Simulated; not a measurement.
# MnNiO2 (P4/mmm): a series of runs

The runs below take MnNiO2 through single point, with PBEsol.

All numbers are computed with an electronic-structure code; they aren't measurements. Logs are shortened: lines on timing, memory, paths and dates and some standing lists are left out, and cuts for length are marked.

## (1) Starting point

The structure is tetragonal, space group P4/mmm (No. 123). The conventional cell has a = 3.094 Å, b = 3.094 Å, c = 4.374 Å, α = 90.00°, β = 90.00°, γ = 90.00°. Around Ni (site symmetry 4/mmm) lie 6 O at 2.19 Å. Mn (site symmetry 4/mmm) is surrounded by 6 O at 2.19 Å. O (site symmetry 4/mmm) has 2 Ni at 2.19 Å and 4 Mn at 2.19 Å as nearest neighbours. O (site symmetry 4/mmm) has 2 Mn at 2.19 Å and 4 Ni at 2.19 Å as nearest neighbours.

The cell comes from a database or a generator and needn't be the stable form of this composition.

## (2) Single point, PBEsol

The input, input.yaml:

```yaml
crystal:
  lattice:
    - [3.094437, 0.0, 0.0]
    - [0.0, 3.094437, 0.0]
    - [0.0, 0.0, 4.374087]
  atoms:
    - { symbol: Ni, position: [0.0, 0.0, 0.0] }
    - { symbol: Mn, position: [0.5, 0.5, 0.5] }
    - { symbol: O, position: [0.0, 0.0, 0.5] }
    - { symbol: O, position: [0.5, 0.5, 0.0] }
hamiltonian:
  xc: pbesol
  pseudopotentials: { kind: paw }
kpoints:
  mp_grid: { grid: [9, 9, 6] }
scf:
  occupations: { method: fermi_dirac, width: 0.05 }
output:
  forces: true
  stress: true
  eigenvalues: true
```

Potentials or basis: built-in PAW.

On the command line:

```bash
> dft run input.yaml --threads 2 --pin off --max-ram 5632MiB --backend cpu --events-out ev --progress --plain --runs-dir out
```

Output:

```text
Warning: RAYON_NUM_THREADS=2 ignored (pool sized by the plan → 2); use --threads N
Engine: dft, aarch64-unknown-linux-gnu
Pseudopotentials: kind: paw
Pseudopotential: Ni, paw, valence charge 18, recommended cutoff 420 eV (normal), Ni.paw
Pseudopotential: Mn, paw, valence charge 15, recommended cutoff 420 eV (normal), Mn.paw
Pseudopotential: O, paw, valence charge 6, recommended cutoff 420 eV (normal), O.paw
Functional definition: PBEsol
  exchange = pbesol_x
  correlation = pbesol_c
Crystal: 4 atoms, lattice volume = 41.884 Å³
Basis set: ecut = 420 eV, 823 PW (Γ), exchange–correlation on 48×48×60 points (8 copies of the dense FFT grid, shifted against one another)
Bands: 27, of which v1, the nominal top of the filled ones, is band 23 counted from 1 (22 counted from 0)
Symmetry: 16 space group operations
Space group: P4/mmm (ITA 123), of the structure as read, at distance tolerance 3.5e-5 Å
k-points: 60 of 486
Non-local potential: Ni, projectors of the file, l = 0: 3, l = 1: 2, l = 2: 3, l = 3: 1
Non-local potential: Mn, projectors of the file, l = 0: 3, l = 1: 2, l = 2: 3, l = 3: 1
Non-local potential: O, projectors of the file, l = 0: 2, l = 1: 2, l = 2: 1
PAW form: soft (Blöchl's): semilocal exchange-correlation on the pseudo side does not see the compensation charge
PAW frozen core: Ni, regenerated for the run's functional, and the local potential with it (the file was generated under x = pbe(κ = 0.804, μ = 0.2195149727645171), c = pbe(β = 0.06672455060314922))
PAW frozen core: Mn, regenerated for the run's functional, and the local potential with it (the file was generated under x = pbe(κ = 0.804, μ = 0.2195149727645171), c = pbe(β = 0.06672455060314922))
PAW frozen core: O, regenerated for the run's functional, and the local potential with it (the file was generated under x = pbe(κ = 0.804, μ = 0.2195149727645171), c = pbe(β = 0.06672455060314922))
PAW one-centre angular grid: Ni, 590 points (default); XC on 64 Gauss nodes
PAW one-centre angular grid: Mn, 590 points (default); XC on 64 Gauss nodes
PAW one-centre angular grid: O, 110 points (default); XC on 64 Gauss nodes
Initial density: superposition of atomic densities (neutral atoms: chi_scale 0, normalization atom), corrected by the library's trained network
Initial wavefunctions: pseudopotential atomic-orbital guess
Functional: x = pbesol(κ = 0.804, μ = 0.12345679012345678), c = pbesol(β = 0.046)
SCF iter   1: F=—  HF=-10791.341661 eV  |F-HF|=—  |Δ(HF+E_count)|=         —  Δρ=4.09e-2  dr2=7.15e-1  ethr=1.77e-3  ⟨swp⟩=3.8  Hψ=5390  notcnv=0
preconditioner: auto → Kerker (q_TF=auto, 2.761 Å⁻¹)  [metal: Δε(μ)=0.011 eV  Ē_g=6.661 eV  σ=0.050 eV  W_gap=0.05  n_scr=14 (ndim 8)  ℏωp=30.9 eV  f_vac=0.000  D(μ)=13.12/eV (n_scr^D=318)]
SCF iter   2: F=—  HF=-10791.302416 eV  |F-HF|=—  |Δ(HF+E_count)|=   3.92e-2  Δρ=1.51e-2  dr2=1.19e-1  ethr=1.59e-3  ⟨swp⟩=1.9  Hψ=2244  notcnv=0
SCF iter   3: F=—  HF=-10791.296212 eV  |F-HF|=—  |Δ(HF+E_count)|=   6.20e-3  Δρ=5.55e-3  dr2=9.64e-3  ethr=2.64e-4  ⟨swp⟩=1.9  Hψ=1766  notcnv=0
SCF iter   4: F=—  HF=-10791.295764 eV  |F-HF|=—  |Δ(HF+E_count)|=   4.48e-4  Δρ=2.60e-3  dr2=1.26e-3  ethr=2.14e-5  ⟨swp⟩=1.1  Hψ=1625  notcnv=0
SCF iter   5: F=—  HF=-10791.295631 eV  |F-HF|=—  |Δ(HF+E_count)|=   1.34e-4  Δρ=9.17e-4  dr2=1.25e-4  ethr=2.81e-6  ⟨swp⟩=1.0  Hψ=1621  notcnv=0
SCF iter   6: F=—  HF=-10791.295610 eV  |F-HF|=—  |Δ(HF+E_count)|=   2.07e-5  Δρ=1.77e-4  dr2=1.73e-5  ethr=2.78e-7  ⟨swp⟩=2.3  Hψ=2312  notcnv=0
SCF iter   7: F=—  HF=-10791.295492 eV  |F-HF|=—  |Δ(HF+E_count)|=   1.18e-4  Δρ=1.09e-4  dr2=2.64e-6  ethr=3.84e-8  ⟨swp⟩=2.0  Hψ=2429  notcnv=0
SCF iter   8: F=—  HF=-10791.295491 eV  |F-HF|=—  |Δ(HF+E_count)|=   5.54e-7  Δρ=3.87e-5  dr2=4.58e-7  ethr=5.87e-9  ⟨swp⟩=2.1  Hψ=2731  notcnv=0
SCF iter   9: F=-10791.295491 eV  HF=-10791.295491 eV  |F-HF|=7.06e-8  |Δ(HF+E_count)|=   9.14e-8  Δρ=1.60e-5  dr2=8.33e-8  ethr=2.22e-10  ⟨swp⟩=4.9  Hψ=6609  notcnv=0
SCF 1 converged in 9 iterations: F = -10791.295491 eV  dr2 = 8.33e-8
SCF converged after 9 iterations
Free energy (F): -10791.295491 eV
Harris-Foulkes:  -10791.295491 eV  (|F-HF|=7.06e-8)
Internal energy: -10791.184381 eV  (E = F + TS)
E sigma→0 (E₀):  -10791.239936 eV
Entropy (-TS):   -0.111110 eV (-27.777 meV/atom)
Fermi energy:    12.581483 eV
--- Per-component energies (eV) ---
  E_band       = -613.230869
  E_kinetic    = 922.978326
  E_local      = -6442.771817  (includes V_loc(G=0)·N_el)
  E_nonlocal   = 992.882411
  E_hartree    = 2626.845694
  E_xc         = -335.034359
  E_vxc        = -430.861391  (∫ρ·V_xc dr)
  E_paw        = -3178.655311  (= ΣΔE_a)
  E_vpaw       = -909.167167  (= ΣTr[D̂ρ^β])
  E_aug_tail   = 0.005007  (compensation charges beyond the density's cutoff)
  E_ewald      = -5377.871846
  E_core_change = 0.437515  (= ΣΔE_core)
  E_smearing   = -0.111110  (= −TS)
  E_closure    = 0.000000  (closes the sum)
  Σ components = -10791.295491   (vs F -10791.295491, Δ=0.00e0)
--- Forces (eV/Å), atoms counted from 1 ---
  atom   1  Ni    -0.00000000     0.00000000     0.00000000
  atom   2  Mn     0.00000000    -0.00000000    -0.00000000
  atom   3  O      0.00000000     0.00000000     0.00000000
  atom   4  O     -0.00000000    -0.00000000    -0.00000000
  max |Σ_I F_I| component: 1.33e-28 eV/Å
--- Stress (GPa, compression-positive) ---
      -33.407947       0.000000      -0.000000
        0.000000     -33.407947       0.000000
       -0.000000       0.000000     -32.646859
  P = ⅓ Tr σ = -33.1543 GPa (-331.543 kbar)
--- Band table (eV; the first three rows and the last of 60) ---
  k-point 0: bands = ["-89.8321", "-66.5402", "-50.4412", "-50.3841", "-50.3841", "-35.4442", "-35.4442", "-35.3738", "-7.3367", "-6.2347", "6.0516", "8.1794", "8.1794", "9.2748", "9.3044", "9.3044", "10.2383", "11.2035", "11.2035", "11.2528", "11.4322", "11.4474", "12.1897", "12.5216", "12.5216", "12.5309", "13.1919"]
  k-point 1: bands = ["-89.8321", "-66.5402", "-50.4413", "-50.3841", "-50.3841", "-35.4442", "-35.4442", "-35.3741", "-7.2622", "-6.2819", "6.0123", "8.1973", "8.1973", "8.4941", "9.1418", "9.1418", "10.3027", "11.1816", "11.3801", "11.3801", "11.4453", "11.7474", "12.1753", "12.5518", "12.5518", "12.6773", "13.8728"]
  k-point 2: bands = ["-89.8321", "-66.5402", "-50.4413", "-50.3841", "-50.3841", "-35.4441", "-35.4441", "-35.3747", "-7.0761", "-6.4138", "6.0598", "7.3223", "8.2612", "8.2612", "8.8407", "8.8407", "10.4807", "10.9898", "11.4734", "11.6878", "11.6878", "11.9847", "12.1451", "12.6086", "12.6086", "12.8625", "15.4067"]
  k-point 59: bands = ["-89.8313", "-66.5344", "-50.4400", "-50.3921", "-50.3921", "-35.4809", "-35.4808", "-35.3680", "-6.4252", "-5.9461", "6.4842", "6.5298", "6.6895", "6.8803", "7.2808", "7.2844", "11.5589", "11.5654", "11.8703", "12.0185", "12.2331", "12.2858", "12.5905", "12.7426", "12.8075", "13.7240", "19.7160"]
```

Run time: 2.6 s. Hardware: 2 threads of Arm Neoverse V1, shared host; peak memory 0.37 GiB.

Results:

```
Free energy            : -10791.2955 eV
Pressure               : -33.2 GPa
Band gap on the k mesh : none (metal or under the smearing width)
```

Stress tensor (GPa, compression positive):
```
-33.41   0.00   0.00
  0.00 -33.41   0.00
  0.00   0.00 -32.65
```

Caveat: the pressure on the cell as given is tens of GPa; the pressure holds a Pulay correction of +0.7 GPa for the finite cutoff; an odd number of electrons without spin polarisation forces a metal; a magnetic or distorted state may lie lower; the run has no spin polarisation; semilocal functionals often make such compounds metallic where correlation or magnetic order opens a gap, which also shifts bond lengths; the PAW data sets come from PBE, with cores solved anew for the run's functional, which leaves a small shift of forces and pressure.

## (3) Single point, PBEsol, collinear spin, ferromagnetic start

input.yaml, as its differences from that of step 2:

```diff
@@ -6,4 +6,4 @@
   atoms:
-    - { symbol: Ni, position: [0.0, 0.0, 0.0] }
-    - { symbol: Mn, position: [0.5, 0.5, 0.5] }
+    - { symbol: Ni, position: [0.0, 0.0, 0.0], spin: 1.0 }
+    - { symbol: Mn, position: [0.5, 0.5, 0.5], spin: 4.0 }
     - { symbol: O, position: [0.0, 0.0, 0.5] }
@@ -13,2 +13,4 @@
   pseudopotentials: { kind: paw }
+magnetization:
+  spin_polarized: true
 kpoints:
```

Potentials or basis: built-in PAW.

On the command line:

```bash
> dft run input.yaml --threads 2 --pin off --max-ram 5632MiB --backend cpu --events-out ev --progress --plain --runs-dir out
```

Output:

```text
Warning: RAYON_NUM_THREADS=2 ignored (pool sized by the plan → 2); use --threads N
[... 8 set-up lines as earlier in the session ...]
Crystal: 4 atoms, lattice volume = 41.884 Å³
Basis set: ecut = 420 eV, 823 PW (Γ), exchange–correlation on 48×48×60 points (8 copies of the dense FFT grid, shifted against one another)
Bands: 30, of which v1, the nominal top of the filled ones, is band 23 counted from 1 (22 counted from 0)
[... 2 set-up lines as earlier in the session ...]
Magnetic group: BNS 123.339 (UNI 999), of the structure as read, at distance tolerance 3.5e-5 Å
k-points: 60 of 486
[... 10 set-up lines as earlier in the session ...]
Initial density: superposition of atomic densities (chi_scale 0.1, normalization cell, long waves kept (reshape's long-wave potential 0.02 eV rms))
Starting moments: Σ|m| = 5 μB on 2 of 4 sites
[... 2 set-up lines as earlier in the session ...]
SCF iter   1: F=—  HF=-10793.207543 eV  |F-HF|=—  |Δ(HF+E_count)|=         —  Δρ=1.36e-1 (↑1.17e-1 ↓1.36e-1)  dr2=1.71e1  dr2_m=1.29e0  M=4.744 μB ∫|m|=4.752 μB  β_m=0.30  ethr=3.10e-3  ⟨swp⟩=4.5  Hψ=12042  notcnv=0
Mixer restart at iter 1: flushing history
preconditioner: auto → Kerker (q_TF=auto, 2.761 Å⁻¹)  [metal: Δε(μ)=0.004 eV  Ē_g=9.593 eV  σ=0.050 eV  W_gap=0.02  n_scr=14 (ndim 8)  ℏωp=30.9 eV  f_vac=0.000  D(μ)=3.11/eV (n_scr^D=36)]
spin=Collinear: Kerker preconditioning applied to the charge; magnetization (m = ρ↑ − ρ↓) channel mixes plain (no charge-response kernel on spin).
SCF iter   2: F=—  HF=-10793.253055 eV  |F-HF|=—  |Δ(HF+E_count)|=   4.55e-2  Δρ=6.00e-2 (↑6.00e-2 ↓3.83e-2)  dr2=2.07e0  dr2_m=4.11e-1  M=5.373 μB ∫|m|=5.374 μB  β_m=0.36  ethr=3.10e-3  ⟨swp⟩=3.0  Hψ=8459  notcnv=0  defer=69
SCF iter   3: F=—  HF=-10793.522505 eV  |F-HF|=—  |Δ(HF+E_count)|=   2.69e-1  Δρ=4.60e-2 (↑4.60e-2 ↓2.79e-2)  dr2=6.11e-1  dr2_m=3.78e-1  M=5.709 μB ∫|m|=5.710 μB  β_m=0.51  ethr=3.10e-3  ⟨swp⟩=2.0  Hψ=5465  notcnv=0  defer=121
SCF iter   4: F=—  HF=-10793.696510 eV  |F-HF|=—  |Δ(HF+E_count)|=         —  Δρ=3.52e-2 (↑3.49e-2 ↓3.52e-2)  dr2=1.11e-1  dr2_m=4.30e-1  M=6.044 μB ∫|m|=6.046 μB  β_m=0.51  ethr=1.36e-3  ⟨swp⟩=2.1  Hψ=5083  notcnv=0  defer=128
[... 16 lines left out ...]
SCF iter  18: F=—  HF=-10793.648430 eV  |F-HF|=—  |Δ(HF+E_count)|=   3.92e-2  Δρ=2.15e-3 (↑2.15e-3 ↓5.26e-4)  dr2=1.67e-3  dr2_m=5.91e-4  M=2.948 μB ∫|m|=5.939 μB  β_m=0.74  ethr=1.11e-4  ⟨swp⟩=2.3  Hψ=7903  notcnv=0  defer=176
SCF iter  19: F=—  HF=-10793.648657 eV  |F-HF|=—  |Δ(HF+E_count)|=         —  Δρ=1.31e-3 (↑1.31e-3 ↓6.51e-4)  dr2=1.66e-3  dr2_m=4.60e-5  M=2.946 μB ∫|m|=5.942 μB  ethr=3.71e-6  ⟨swp⟩=2.0  Hψ=4493  notcnv=0  defer=176
Mixer restart at iter 19: flushing history
SCF iter  20: F=—  HF=-10793.698242 eV  |F-HF|=—  |Δ(HF+E_count)|=         —  Δρ=2.38e-5 (↑2.38e-5 ↓1.43e-5)  dr2=6.91e-8  dr2_m=1.08e-7  M=6.256 μB ∫|m|=6.265 μB  β_m=0.74  ethr=1.67e-8  ⟨swp⟩=4.1  Hψ=7692  notcnv=0  defer=75
SCF iter  21: F=—  HF=-10793.698242 eV  |F-HF|=—  |Δ(HF+E_count)|=   6.37e-8  Δρ=3.27e-5 (↑1.41e-5 ↓3.27e-5)  dr2=4.34e-7  dr2_m=1.25e-7  M=6.255 μB ∫|m|=6.264 μB  β_m=0.74  ethr=1.54e-10  ⟨swp⟩=2.3  Hψ=6883  notcnv=0  defer=75
SCF iter  22: F=—  HF=-10793.698242 eV  |F-HF|=—  |Δ(HF+E_count)|=   9.53e-8  Δρ=1.37e-5 (↑1.37e-5 ↓1.19e-5)  dr2=1.02e-7  dr2_m=4.24e-9  M=6.255 μB ∫|m|=6.264 μB  β_m=0.66  ethr=1.54e-10  ⟨swp⟩=2.0  Hψ=6361  notcnv=0  defer=75
SCF iter  23: F=—  HF=-10793.698242 eV  |F-HF|=—  |Δ(HF+E_count)|=   4.96e-8  Δρ=9.02e-6 (↑4.16e-6 ↓9.02e-6)  dr2=7.52e-8  dr2_m=5.93e-9  M=6.255 μB ∫|m|=6.264 μB  β_m=0.67  ethr=1.54e-10  ⟨swp⟩=2.0  Hψ=6325  notcnv=0  defer=75
SCF iter  24: F=-10793.698242 eV  HF=-10793.698242 eV  |F-HF|=7.65e-9  |Δ(HF+E_count)|=   6.88e-9  Δρ=2.16e-6 (↑1.99e-6 ↓2.16e-6)  dr2=7.47e-9  dr2_m=2.52e-10  M=6.255 μB ∫|m|=6.264 μB  ethr=1.54e-10  ⟨swp⟩=3.8  Hψ=11615  notcnv=0
SCF 1 converged in 24 iterations: F = -10793.698242 eV  dr2 = 7.47e-9
SCF converged after 24 iterations
Magnetization: 6.2554 μB (25.6277 up, 19.3723 down)
Absolute magnetization: 6.2644 μB (∫|ρ↑−ρ↓|, with the PAW one-centre terms)
Spin contamination: 0.0295 ħ² per cell (⟨S²⟩ above its minimum at these occupations)
Per-site moments (μB) at R_I (Å): [(1.421615647042364, 0.9021554437500001), (3.8824516446914834, 0.9021554437500001), (0.20625582556416522, 0.9021554437500001), (0.23635854184867947, 0.9021554437500001)]
Free energy (F): -10793.698242 eV
Harris-Foulkes:  -10793.698242 eV  (|F-HF|=7.65e-9)
Internal energy: -10793.677668 eV  (E = F + TS)
E sigma→0 (E₀):  -10793.687955 eV
Entropy (-TS):   -0.020573 eV (-5.143 meV/atom)
Fermi energy:    12.873769 eV
--- Per-component energies (eV) ---
  E_band       = -614.958051
  E_kinetic    = 921.114196
  E_local      = -6444.579331  (includes V_loc(G=0)·N_el)
  E_nonlocal   = 997.851841
  E_hartree    = 2627.143499
  E_xc         = -335.731707
  E_vxc        = -431.750881  (∫ρ·V_xc dr)
  E_paw        = -3182.046896  (= ΣΔE_a)
  E_vpaw       = -911.880120  (= ΣTr[D̂ρ^β])
  E_aug_tail   = 0.005060  (compensation charges beyond the density's cutoff)
  E_ewald      = -5377.871846
  E_core_change = 0.437515  (= ΣΔE_core)
  E_smearing   = -0.020573  (= −TS)
  E_closure    = -0.000000  (closes the sum)
  Σ components = -10793.698242   (vs F -10793.698242, Δ=0.00e0)
--- Forces (eV/Å), atoms counted from 1 ---
  atom   1  Ni    -0.00000000     0.00000000     0.00000000
  atom   2  Mn     0.00000000    -0.00000000    -0.00000000
  atom   3  O      0.00000000     0.00000000     0.00000000
  atom   4  O     -0.00000000    -0.00000000    -0.00000000
  max |Σ_I F_I| component: 1.79e-28 eV/Å
--- Stress (GPa, compression-positive) ---
      -14.131232       0.000000       0.000000
        0.000000     -14.131232       0.000000
        0.000000       0.000000     -16.758026
  P = ⅓ Tr σ = -15.0068 GPa (-150.068 kbar)
--- Band table (eV; the first three rows and the last of 120) ---
  k-point 0 ↑: bands = ["-90.9398", "-68.5980", "-51.4907", "-51.4907", "-51.4690", "-37.4549", "-37.4549", "-37.4539", "-7.0606", "-5.9053", "6.1861", "8.4563", "8.4563", "8.9081", "9.6306", "9.6336", "9.6336", "9.9567", "9.9567", "10.0539", "10.1111", "10.2659", "10.4950", "10.9169", "11.1289", "11.1289", "13.0132", "18.0434", "21.6150", "23.7875"]
  k-point 1 ↑: bands = ["-90.9398", "-68.5980", "-51.4907", "-51.4907", "-51.4690", "-37.4549", "-37.4549", "-37.4541", "-6.9828", "-5.9537", "6.0976", "8.4510", "8.4510", "8.4940", "8.9424", "9.2522", "9.2522", "10.0722", "10.2268", "10.3622", "10.3622", "10.4758", "10.6930", "11.1442", "11.1676", "11.1676", "13.7373", "18.1125", "21.7385", "23.8979"]
  k-point 2 ↑: bands = ["-90.9398", "-68.5980", "-51.4907", "-51.4907", "-51.4690", "-37.4548", "-37.4548", "-37.4545", "-6.7883", "-6.0897", "6.0596", "7.2466", "8.4721", "8.4721", "8.8537", "8.8537", "9.0183", "10.1154", "10.1414", "10.4309", "10.7981", "10.7981", "10.9706", "11.2269", "11.2269", "11.4372", "15.2961", "17.9080", "22.5452", "24.2406"]
  k-point 59 ↓: bands = ["-89.1822", "-64.0117", "-49.7799", "-49.7701", "-49.7701", "-32.9890", "-32.9888", "-32.9701", "-5.7003", "-5.1721", "7.0801", "7.1678", "7.2722", "7.5379", "7.9774", "8.0895", "11.8983", "11.9130", "12.2936", "12.9263", "13.5726", "14.2475", "14.2923", "14.9635", "15.1891", "15.7859", "20.1226", "22.0089", "22.4557", "22.6033"]
```

It took 15 s on 2 threads of Arm Neoverse V1, shared host; peak memory 0.47 GiB.

What came out:

| Quantity | Value |
| --- | --- |
| Free energy | -10793.6982 eV |
| Pressure | -15.0 GPa |
| Band gap on the k mesh | none (metal or under the smearing width) |
| Net moment | 6.26 μB per cell |
| Absolute moment | 6.26 μB per cell |
| Site moments | Ni +1.42; Mn +3.88; O +0.21, +0.24 μB |

Levels at points of the mesh, in eV from the Fermi level:
Spin up:
| k point | band 22 | band 23 | band 24 | band 25 | band 26 | band 27 | band 28 | band 29 | band 30 |
| --- | --- | --- | --- | --- | --- | --- | --- | --- | --- |
| (0.00, 0.00, 0.00) | -2.61 | -2.38 | -1.96 | -1.74 | -1.74 | 0.14 | 5.17 | 8.74 | 10.91 |
| (0.00, 0.00, -0.50) | -1.88 | -1.81 | -1.64 | -1.64 | -1.34 | 3.75 | 4.26 | 11.64 | 11.67 |
Spin down:
```tsv
k point	band 15	band 16	band 17	band 18	band 19	band 20	band 21	band 22	band 23	band 24
(0.00, 0.00, 0.00)	-2.80	-2.80	-2.10	-1.19	-1.19	-0.41	-0.36	-0.02	0.79	1.50
(0.00, 0.00, -0.50)	-3.38	-3.38	-1.94	-0.70	-0.70	-0.39	-0.20	0.09	1.46	1.86
```

Caveat: the pressure holds a Pulay correction of +0.7 GPa for the finite cutoff; semilocal functionals often make such compounds metallic where correlation or magnetic order opens a gap, which also shifts bond lengths; only a ferromagnetic start was run, and an antiferromagnetic order may lie lower in energy; the PAW data sets come from PBE, with cores solved anew for the run's functional, which leaves a small shift of forces and pressure. With open d or f shells a metallic result of PBEsol can be an artefact of self-interaction; +U or a hybrid may open a gap.

## (4) Single point, PBEsol, collinear spin, antiferromagnetic start

input.yaml, as its differences from that of step 3:

```diff
@@ -7,3 +7,3 @@
     - { symbol: Ni, position: [0.0, 0.0, 0.0], spin: 1.0 }
-    - { symbol: Mn, position: [0.5, 0.5, 0.5], spin: 4.0 }
+    - { symbol: Mn, position: [0.5, 0.5, 0.5], spin: -4.0 }
     - { symbol: O, position: [0.0, 0.0, 0.5] }
```

On the command line:

```bash
> dft run input.yaml --threads 2 --pin off --max-ram 5632MiB --backend cpu --events-out ev --progress --plain --runs-dir out
```

It took 10 s on 2 threads of Arm Neoverse V1, shared host; peak memory 0.44 GiB.

It converged, with:

| Quantity | Value |
| --- | --- |
| Free energy | -10793.6485 eV |
| Pressure | -14.5 GPa |
| Band gap on the k mesh | none (metal or under the smearing width) |
| Net moment | -2.95 μB per cell |
| Absolute moment | 5.93 μB per cell |
| Site moments | Ni +1.31; Mn -3.91; O -0.04, +0.13 μB |

Stress tensor (GPa, compression positive):
```
-13.89   0.00   0.00
  0.00 -13.89   0.00
  0.00   0.00 -15.80
```

Levels at points of the mesh, in eV from the Fermi level:
Spin up:
| k point | band 18 | band 19 | band 20 | band 21 | band 22 | band 23 | band 24 | band 25 |
| --- | --- | --- | --- | --- | --- | --- | --- | --- |
| (0.00, 0.00, 0.00) | -2.67 | -2.50 | -2.03 | -2.03 | -0.15 | 0.57 | 1.43 | 1.55 |
| (0.00, 0.00, -0.50) | -2.66 | -1.75 | -1.52 | -1.52 | -0.27 | 1.41 | 1.78 | 1.84 |
Spin down:
```tsv
k point	band 22	band 23	band 24	band 25	band 26	band 27
(0.00, 0.00, 0.00)	-1.84	-0.95	-0.95	-0.39	-0.23	0.25
(0.00, 0.00, -0.50)	-1.40	-0.78	-0.78	-0.41	0.06	4.16
```

Caveat: the pressure holds a Pulay correction of +0.7 GPa for the finite cutoff; semilocal functionals often make such compounds metallic where correlation or magnetic order opens a gap, which also shifts bond lengths; the PAW data sets come from PBE, with cores solved anew for the run's functional, which leaves a small shift of forces and pressure.

(Continued in part 2 of 2.)
